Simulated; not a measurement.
# CoIr (R-3m): further runs

One crystal, CoIr, is run at these levels: HSE03, HSEsol, r2SCAN0; tasks: relaxation of cell and atoms, single point.

Everything below comes from runs of the program. Logs are shortened: lines on timing, memory, paths and dates and some standing lists are left out, and cuts for length are marked.

**1. The crystal as given**

Symmetry: R-3m, No. 166, trigonal system. The conventional cell has a = 2.648 Å, b = 2.648 Å, c = 12.494 Å, α = 90.00°, β = 90.00°, γ = 120.00°. Around Ir (site symmetry -3m) lie 6 Co at 2.58 Å and 6 Ir at 2.65 Å. Around Co (site symmetry -3m) lie 6 Ir at 2.58 Å and 6 Co at 2.65 Å.

The cell comes from a database or a generator and needn't be the stable form of this composition.

**2. Relaxation of cell and atoms, HSE03, collinear spin, ferromagnetic start**

The input, input:

```
crystal:
  lattice:
    - [1.3242119532, 0.7645341276, 4.1647751762]
    - [-1.3242119532, 0.7645341276, 4.1647751762]
    - [0.0, -1.5290682553, 4.1647751762]
  atoms:
    - { symbol: Ir, position: [0.5, 0.5, 0.5], spin: 0.6 }
    - { symbol: Co, position: [0.0, 0.0, 0.0], spin: 2.0 }
hamiltonian:
  xc: { exchange: pbe, correlation: pbe, exx: { coeff: 0.25, omega: 0.3 } }
  pseudopotentials: { kind: paw }
magnetization:
  spin_polarized: true
kpoints:
  mp_grid: { grid: [6, 6, 6] }
scf:
  occupations: { method: fermi_dirac, width: 0.05 }
output:
  forces: true
  stress: true
  eigenvalues: true
relax:
  f_tol: 0.01
  max_steps: 40
  cell: { stress_tol: 0.05 }
```

Potentials or basis: built-in PAW.

Log:

```text
basis.fft_grid_basis auto: the FFT boxes are laid along the combinations [[1, 0, -1], [0, 1, -1], [0, 0, 1]] of the cell's own vectors, 2.648, 2.648 and 4.437 Å long. The dense box has 18×18×30 points. Along the cell's own vectors, as sized, it would have 30×30×30, 2.78 times as many. Of the 12 symmetry operations that the crystal satisfies within crystal.symmetry.tolerance (time reversal apart; of a slab, those that keep its plane) the dense box along the cell's own vectors carries 12, and the one as laid loses 8 of those. basis.fft_grid_basis: typed keeps the cell's own vectors: state it where this run's energies or levels are differenced outside the engine with another run's, or held beside a run that keeps those vectors.
GPUs: using 1 of 1 available (devices: 1).
Engine: dft, x86_64-unknown-linux-gnu
Pseudopotentials: kind: paw
Pseudopotential: Ir, paw, valence charge 17, recommended cutoff 420 eV (normal), Ir.paw
Pseudopotential: Co, paw, valence charge 17, recommended cutoff 420 eV (normal), Co.paw
Functional definition: unnamed
  parameter a_1 = 0.25
  parameter omega_1 = 0.3/angstrom
  exchange = pbe_x + (-a_1)*pbe_x_sr(omega_1) + a_1*exact_x_sr(omega_1)
  correlation = pbe_c
device memory: the entry about to start is reckoned to put 0.9 GiB on a device that reports 58.2 GiB free (of which the cap on the GPU budget leaves the run 18.0 GiB)
GPU FFT provider: cuFFT
GPU libraries: cuBLAS 13.8.2, cuFFT 12.4.0, cuSOLVER 12.3.4
Crystal: 2 atoms, lattice volume = 25.299 Å³
Basis set: ecut = 420 eV, 511 PW (Γ), FFT grids on a1−a3, a2−a3, a3, exchange–correlation on 36×36×60 points (8 copies of the dense FFT grid, shifted against one another)
Bands: 23, of which v1, the nominal top of the filled ones, is band 17 counted from 1 (16 counted from 0)
Symmetry: 12 space group operations
Space group: R-3m (ITA 166), of the structure as read, at distance tolerance 2.9e-5 Å
Magnetic group: BNS 166.97 (UNI 1327), of the structure as read, at distance tolerance 2.9e-5 Å
k-points: 32 of 216
Non-local potential: Ir, projectors of the file, l = 0: 3, l = 1: 2, l = 2: 2, l = 3: 1
Non-local potential: Co, projectors of the file, l = 0: 3, l = 1: 2, l = 2: 3, l = 3: 1
PAW form: soft (Blöchl's): semilocal exchange-correlation on the pseudo side does not see the compensation charge
PAW frozen core: Ir, regenerated for the run's functional, and the local potential with it (the file was generated under x = pbe(κ = 0.804, μ = 0.2195149727645171), c = pbe(β = 0.06672455060314922))
PAW frozen core: Co, regenerated for the run's functional, and the local potential with it (the file was generated under x = pbe(κ = 0.804, μ = 0.2195149727645171), c = pbe(β = 0.06672455060314922))
PAW one-centre angular grid: Ir, 590 points (default); XC on 64 Gauss nodes
PAW one-centre angular grid: Co, 590 points (default); XC on 64 Gauss nodes
Initial density: superposition of atomic densities (chi_scale 0.1, normalization cell)
Starting moments: Σ|m| = 2.6 μB on 2 of 2 sites
Initial wavefunctions: pseudopotential atomic-orbital guess
GPU buffer pool allocated for 9720 grid points (all kernels)
GPU transforms: local potential and band sums: pruned to the plane-wave sphere, on 18×18×30
Functional: x = pbe(κ = 0.804, μ = 0.2195149727645171), c = pbe(β = 0.06672455060314922), warm-up for x = pbe(κ = 0.804, μ = 0.2195149727645171) + 0.25 (exact − pbe) at short range (hse, ω = 0.3 Å⁻¹), c = pbe(β = 0.06672455060314922)
[... 434 lines left out ...]
hybrid SCF converged: 2 outer / 16 inner (+0 warm-up), last move |dexx| = 3.58e-9 eV, tail = 1.18e-10 eV
Magnetization: 2.0095 μB (18.0047 up, 15.9953 down)
Absolute magnetization: 2.5773 μB (∫|ρ↑−ρ↓|, with the PAW one-centre terms)
Spin contamination: 0.3067 ħ² per cell (⟨S²⟩ above its minimum at these occupations)
Per-site moments (μB) at R_I (Å): [(-0.03923046120339991, 1.099846477485059), (2.1880409329365227, 1.099846477485059)]
Free energy (F): -17061.174286 eV
Frozen-core exchange: fock
Harris-Foulkes:  -17061.174286 eV  (|F-HF|=0.00e0)
Internal energy: -17061.163369 eV  (E = F + TS)
E sigma→0 (E₀):  -17061.168828 eV
Entropy (-TS):   -0.010917 eV (-5.459 meV/atom)
Fermi energy:    20.411109 eV
--- Per-component energies (eV) ---
  E_band       = -451.646250
  E_kinetic    = 1071.780593
  E_local      = -4140.704385  (includes V_loc(G=0)·N_el)
  E_nonlocal   = 538.195218
  E_hartree    = 1699.976477
  E_xc         = -342.501530
  E_vxc        = -401.153941  (∫ρ·V_xc dr)
  E_exx        = -136.489954  (= α·E_x^exact, valence–valence)
  E_paw        = -10690.331941  (= ΣΔE_a)
  E_vpaw       = -646.736939  (= ΣTr[D̂ρ^β])
  E_aug_tail   = 0.000124  (compensation charges beyond the density's cutoff)
  E_ewald      = -5058.673681
  E_core_change = -2.414290  (= ΣΔE_core)
  E_smearing   = -0.010917  (= −TS)
  E_closure    = -0.000000  (closes the sum)
  Σ components = -17061.174286   (vs F -17061.174286, Δ=-3.64e-12)
--- Forces (eV/Å), atoms counted from 1 ---
  atom   1  Ir     0.00000000     0.00000000     0.00000000
  atom   2  Co    -0.00000000     0.00000000     0.00000000
  max |Σ_I F_I| component: 1.12e-25 eV/Å
--- Stress (GPa, compression-positive) ---
       -0.048681       0.000000      -0.000000
        0.000000      -0.048681      -0.000000
       -0.000000      -0.000000      -0.002312
  P = ⅓ Tr σ = -0.0332 GPa (-0.332 kbar)
--- Band table (eV; the first three rows and the last of 64) ---
  k-point 0 ↑: bands = ["-81.8750", "-75.8485", "-44.0282", "-43.4163", "-43.4163", "-31.1364", "-31.0718", "-31.0718", "9.9066", "13.0731", "15.5752", "15.7627", "15.7627", "16.3623", "16.3623", "17.8820", "17.8820", "20.1347", "20.9049", "20.9049", "27.5162", "36.2452", "39.3056"]
  k-point 1 ↑: bands = ["-81.8712", "-75.8310", "-44.0243", "-43.4472", "-43.4243", "-31.2983", "-31.1272", "-31.1085", "11.0862", "13.7792", "15.4869", "15.7017", "15.9894", "16.0242", "16.7765", "17.1627", "17.9037", "18.6071", "20.4747", "23.8598", "27.8536", "36.4456", "38.5391"]
  k-point 2 ↑: bands = ["-81.8636", "-75.7959", "-44.0167", "-43.5089", "-43.4405", "-31.7364", "-31.2351", "-31.0532", "13.0435", "14.6383", "15.0182", "15.2210", "15.5724", "16.3419", "16.6761", "17.3222", "18.8226", "19.6095", "21.0221", "26.0431", "29.2338", "31.1740", "35.5132"]
  k-point 31 ↓: bands = ["-78.4285", "-75.8616", "-39.9920", "-39.8516", "-39.8516", "-31.1227", "-31.1083", "-31.1083", "11.0698", "13.6583", "16.4979", "17.1400", "17.1400", "18.6588", "18.6588", "19.9830", "19.9830", "21.1660", "22.2602", "22.2602", "34.3767", "36.9042", "37.4517"]
--- Relaxed structure (5 steps of the walk, 5 accepted, 1 SCFs on fresh bases) ---
  F+E_penalty+E_count = -17061.17428628 eV   max|allowed force component| = 1.831e-26 eV/Å   (the final SCF, on the basis selected at the relaxed cell)
  cell:  # Å, volume = 26.8280 Å³
    - [1.3331472454364355, 0.7696929210046958, 4.357533998267327]
    - [-1.3331472454364355, 0.7696929210046958, 4.357533998267327]
    - [-3.0992427630345326e-33, -1.539385842061706, 4.357533998258086]
  atoms:
    - { symbol: Ir, position: [0.5, 0.5, 0.5] }
    - { symbol: Co, position: [3.013832640925587e-34, -8.645594644002035e-35, -2.2841495007849862e-34] }
```

It took 4.2 min on 1 × NVIDIA H100 80GB HBM3 with 2 threads of AMD EPYC 7R13 (Zen 3), shared host; peak memory 2.4 GiB.

Results:

```
Free energy                            : -17061.1743 eV
Relaxed volume                         : 13.41 Å³/atom
Relaxed cell                           : a = 4.621 Å, b = 4.621 Å, c = 4.621 Å, α = 33.53°, β = 33.53°, γ = 33.53°
Space group after relaxing (to 0.05 Å) : R-3m (No. 166)
Energy gained by relaxing              : 36.7 meV/atom
Ionic steps                            : 6
Pressure after relaxing                : 0.0 GPa
Band gap on the k mesh                 : none (metal or under the smearing width)
Net moment                             : 2.01 μB per cell
Absolute moment                        : 2.58 μB per cell
Site moments                           : Ir -0.04; Co +2.19 μB
```

Step by step:
```csv
step,energy change (eV),largest force (eV/Å),volume (Å³)
1,0.0000,0.0000,25.30
2,-0.0654,0.0000,26.74
3,-0.0706,0.0000,26.85
4,-0.0710,0.0000,26.83
5,-0.0710,0.0000,26.83
6,-0.0735,0.0000,26.83
```

Final structure:
```
Ir Co
1.0
     1.33315    0.76969    4.35753
    -1.33315    0.76969    4.35753
     0.00000   -1.53939    4.35753
Ir Co
1 1
Direct
  0.50000 0.50000 0.50000
  0.00000 0.00000 0.00000
```

Caveat: the k mesh is coarse (spacing up to 0.46 Å⁻¹), so the values aren't converged, least of all with exact exchange; the magnetic or orbital state may not be the lowest; the plane-wave basis is chosen anew once the cell has moved, so the energies of steps on either side of that aren't comparable; the PAW data sets come from PBE, with cores solved anew for the run's functional, which leaves a small shift of forces and pressure. The run has no spin-orbit coupling, so splittings on Ir are missing.

**3. Relaxation of cell and atoms, HSEsol, collinear spin, ferromagnetic start**

input, as its differences from that of step 2:

```diff
@@ -9,3 +9,6 @@
 hamiltonian:
-  xc: { exchange: pbe, correlation: pbe, exx: { coeff: 0.25, omega: 0.3 } }
+  xc:
+    exchange: hjs_pbesol
+    correlation: pbesol
+    exx: { coeff: 0.25, omega: 0.207 }
   pseudopotentials: { kind: paw }
@@ -21,2 +24,6 @@
   eigenvalues: true
+  write_density: true
+  write_potential: true
+  elf: true
+  volumetric_format: npy
 relax:
```

Potentials or basis: built-in PAW.

Run time: 4.3 min. Hardware: 1 × NVIDIA H100 80GB HBM3 with 2 threads of AMD EPYC 7R13 (Zen 3), shared host; peak memory 2.4 GiB.

Results (log left out):

| Property | Result |
| --- | --- |
| Free energy | -16936.2174 eV |
| Relaxed volume | 12.91 Å³/atom |
| Relaxed cell | a = 4.549 Å, b = 4.549 Å, c = 4.549 Å, α = 33.71°, β = 33.71°, γ = 33.71° |
| Space group after relaxing (to 0.05 Å) | R-3m (No. 166) |
| Energy gained by relaxing | 11.3 meV/atom |
| Ionic steps | 6 |
| Pressure after relaxing | 0.0 GPa |
| Band gap on the k mesh | none (metal or under the smearing width) |
| Net moment | 1.86 μB per cell |
| Absolute moment | 2.49 μB per cell |
| Site moments | Ir -0.08; Co +2.09 μB |

Step by step:
```tsv
step	energy change (eV)	largest force (eV/Å)	volume (Å³)
1	0.0000	0.0000	25.30
2	-0.0204	0.0000	25.68
3	-0.0218	0.0000	25.82
4	-0.0218	0.0000	25.83
5	-0.0218	0.0000	25.83
6	-0.0226	0.0000	25.83
```

Final structure:
```yaml
crystal:
  lattice:
    - [1.31886, 0.76144, 4.28640]
    - [-1.31886, 0.76144, 4.28640]
    - [0.00000, -1.52289, 4.28640]
  atoms:
    - { symbol: Ir, position: [0.50000, 0.50000, 0.50000] }
    - { symbol: Co, position: [0.00000, 0.00000, 0.00000] }
```

Levels at points of the mesh, in eV from the Fermi level:
Spin up:
```csv
k point,band 16,band 17,band 18,band 19,band 20,band 21
"(0.00, 0.00, 0.00)",-2.58,-2.58,-0.23,0.68,0.68,7.85
"(0.00, 0.00, -0.50)",-2.66,-1.45,1.64,2.57,5.58,8.12
"(0.00, -0.50, -0.50)",-0.25,-0.21,0.15,2.59,2.63,8.16
"(-0.50, -0.50, -0.50)",-3.56,-3.32,-3.32,0.18,0.18,13.38
```
Spin down:
| k point | band 13 | band 14 | band 15 | band 16 | band 17 | band 18 | band 19 | band 20 |
| --- | --- | --- | --- | --- | --- | --- | --- | --- |
| (0.00, 0.00, 0.00) | -1.40 | -1.40 | -1.18 | -1.18 | -0.36 | 0.54 | 2.84 | 2.84 |
| (0.00, 0.00, -0.50) | -1.80 | -1.78 | -1.29 | -0.10 | 2.53 | 3.07 | 4.74 | 5.63 |
| (0.00, -0.50, -0.50) | -2.22 | -0.49 | 0.08 | 2.43 | 2.49 | 2.73 | 3.61 | 4.03 |
| (-0.50, -0.50, -0.50) | -3.60 | -1.67 | -1.67 | -0.52 | -0.52 | 0.71 | 1.79 | 1.79 |

Caveat: the k mesh is coarse (spacing up to 0.46 Å⁻¹), so the values aren't converged, least of all with exact exchange; the magnetic or orbital state may not be the lowest; the plane-wave basis is chosen anew once the cell has moved, so the energies of steps on either side of that aren't comparable; the PAW data sets come from PBE, with cores solved anew for the run's functional, which leaves a small shift of forces and pressure. The run has no spin-orbit coupling, so splittings on Ir are missing.

**4. Single point, r2SCAN0, collinear spin, ferromagnetic start**

input, as its differences from that of step 3:

```diff
@@ -9,6 +9,3 @@
 hamiltonian:
-  xc:
-    exchange: hjs_pbesol
-    correlation: pbesol
-    exx: { coeff: 0.25, omega: 0.207 }
+  xc: r2scan0
   pseudopotentials: { kind: paw }
@@ -24,9 +21 @@
   eigenvalues: true
-  write_density: true
-  write_potential: true
-  elf: true
-  volumetric_format: npy
-relax:
-  f_tol: 0.01
-  max_steps: 40
-  cell: { stress_tol: 0.05 }
```

Run time: 87 s. Hardware: 1 × NVIDIA H100 80GB HBM3 with 2 threads of AMD EPYC 7R13 (Zen 3), shared host; peak memory 2.5 GiB.

Results (log left out):

```
Free energy            : -17073.7660 eV
Pressure               : 14.6 GPa
Band gap on the k mesh : none (metal or under the smearing width)
Net moment             : 3.25 μB per cell
Absolute moment        : 3.55 μB per cell
Site moments           : Ir +1.02; Co +2.33 μB
```

Stress tensor (GPa, compression positive):
```
12.96  0.00  0.00
 0.00 12.96  0.00
 0.00  0.00 17.80
```

Levels at points of the mesh, in eV from the Fermi level:
Spin up:
```tsv
k point	band 17	band 18	band 19	band 20	band 21	band 22
(0.00, 0.00, 0.00)	-4.83	-1.70	-1.70	-0.97	8.07	16.14
(0.00, 0.00, -0.50)	-3.65	0.85	1.20	4.97	7.99	11.24
(0.00, -0.50, -0.50)	-1.57	-1.43	1.24	2.20	7.68	11.25
(-0.50, -0.50, -0.50)	-5.43	-5.43	-2.44	-2.44	14.07	16.76
```
Spin down:
| k point | band 12 | band 13 | band 14 | band 15 | band 16 | band 17 | band 18 | band 19 | band 20 | band 21 |
| --- | --- | --- | --- | --- | --- | --- | --- | --- | --- | --- |
| (0.00, 0.00, 0.00) | -4.34 | -3.52 | -3.52 | -3.16 | -1.47 | 1.75 | 1.75 | 3.61 | 3.61 | 9.41 |
| (0.00, 0.00, -0.50) | -4.66 | -3.78 | -1.98 | -1.96 | -1.65 | 3.29 | 3.77 | 4.31 | 5.84 | 8.92 |
| (0.00, -0.50, -0.50) | -3.66 | -2.17 | -2.00 | 0.91 | 1.36 | 1.87 | 3.29 | 3.33 | 4.57 | 8.91 |
| (-0.50, -0.50, -0.50) | -3.94 | -3.94 | -3.40 | -3.02 | -3.02 | 0.64 | 0.64 | 3.16 | 3.16 | 14.80 |

Caveat: the k mesh is coarse (spacing up to 0.46 Å⁻¹), so the values aren't converged, least of all with exact exchange; the magnetic or orbital state may not be the lowest; the pressure holds a Pulay correction of +0.4 GPa for the finite cutoff; the PAW data sets come from PBE, with cores solved anew for the run's functional, which leaves a small shift of forces and pressure; the thresholds are loose for stress. The run has no spin-orbit coupling, so splittings on Ir are missing.

**5. Overview**

```csv
task,level,cell,cutoff (eV),gap on the mesh (eV),pressure (GPa),moment (μB),relaxed volume (Å³/atom)
relaxation of cell and atoms,HSE03,relaxed,420,none,0.0,2.01,13.41
relaxation of cell and atoms,HSEsol,relaxed,420,none,0.0,1.86,12.91
single point,r2SCAN0,as given,500,none,14.6,3.25,-
```

Alike in all rows: potentials or basis built-in PAW; spin collinear, ferromagnetic start; k mesh 6 × 6 × 6; smearing fermi-dirac 0.05 eV; the mesh is coarse, so values aren't converged.

Caveats: all runs use coarse meshes; the magnetic or orbital state may not be the lowest; the PAW data sets come from PBE, with cores solved anew for the run's functional, which leaves a small shift of forces and pressure; the plane-wave basis is chosen anew once the cell has moved, so the energies of steps on either side of that aren't comparable (some runs); the thresholds are loose for stress (some runs).

Absolute energies hang on the potentials; compare differences alone.
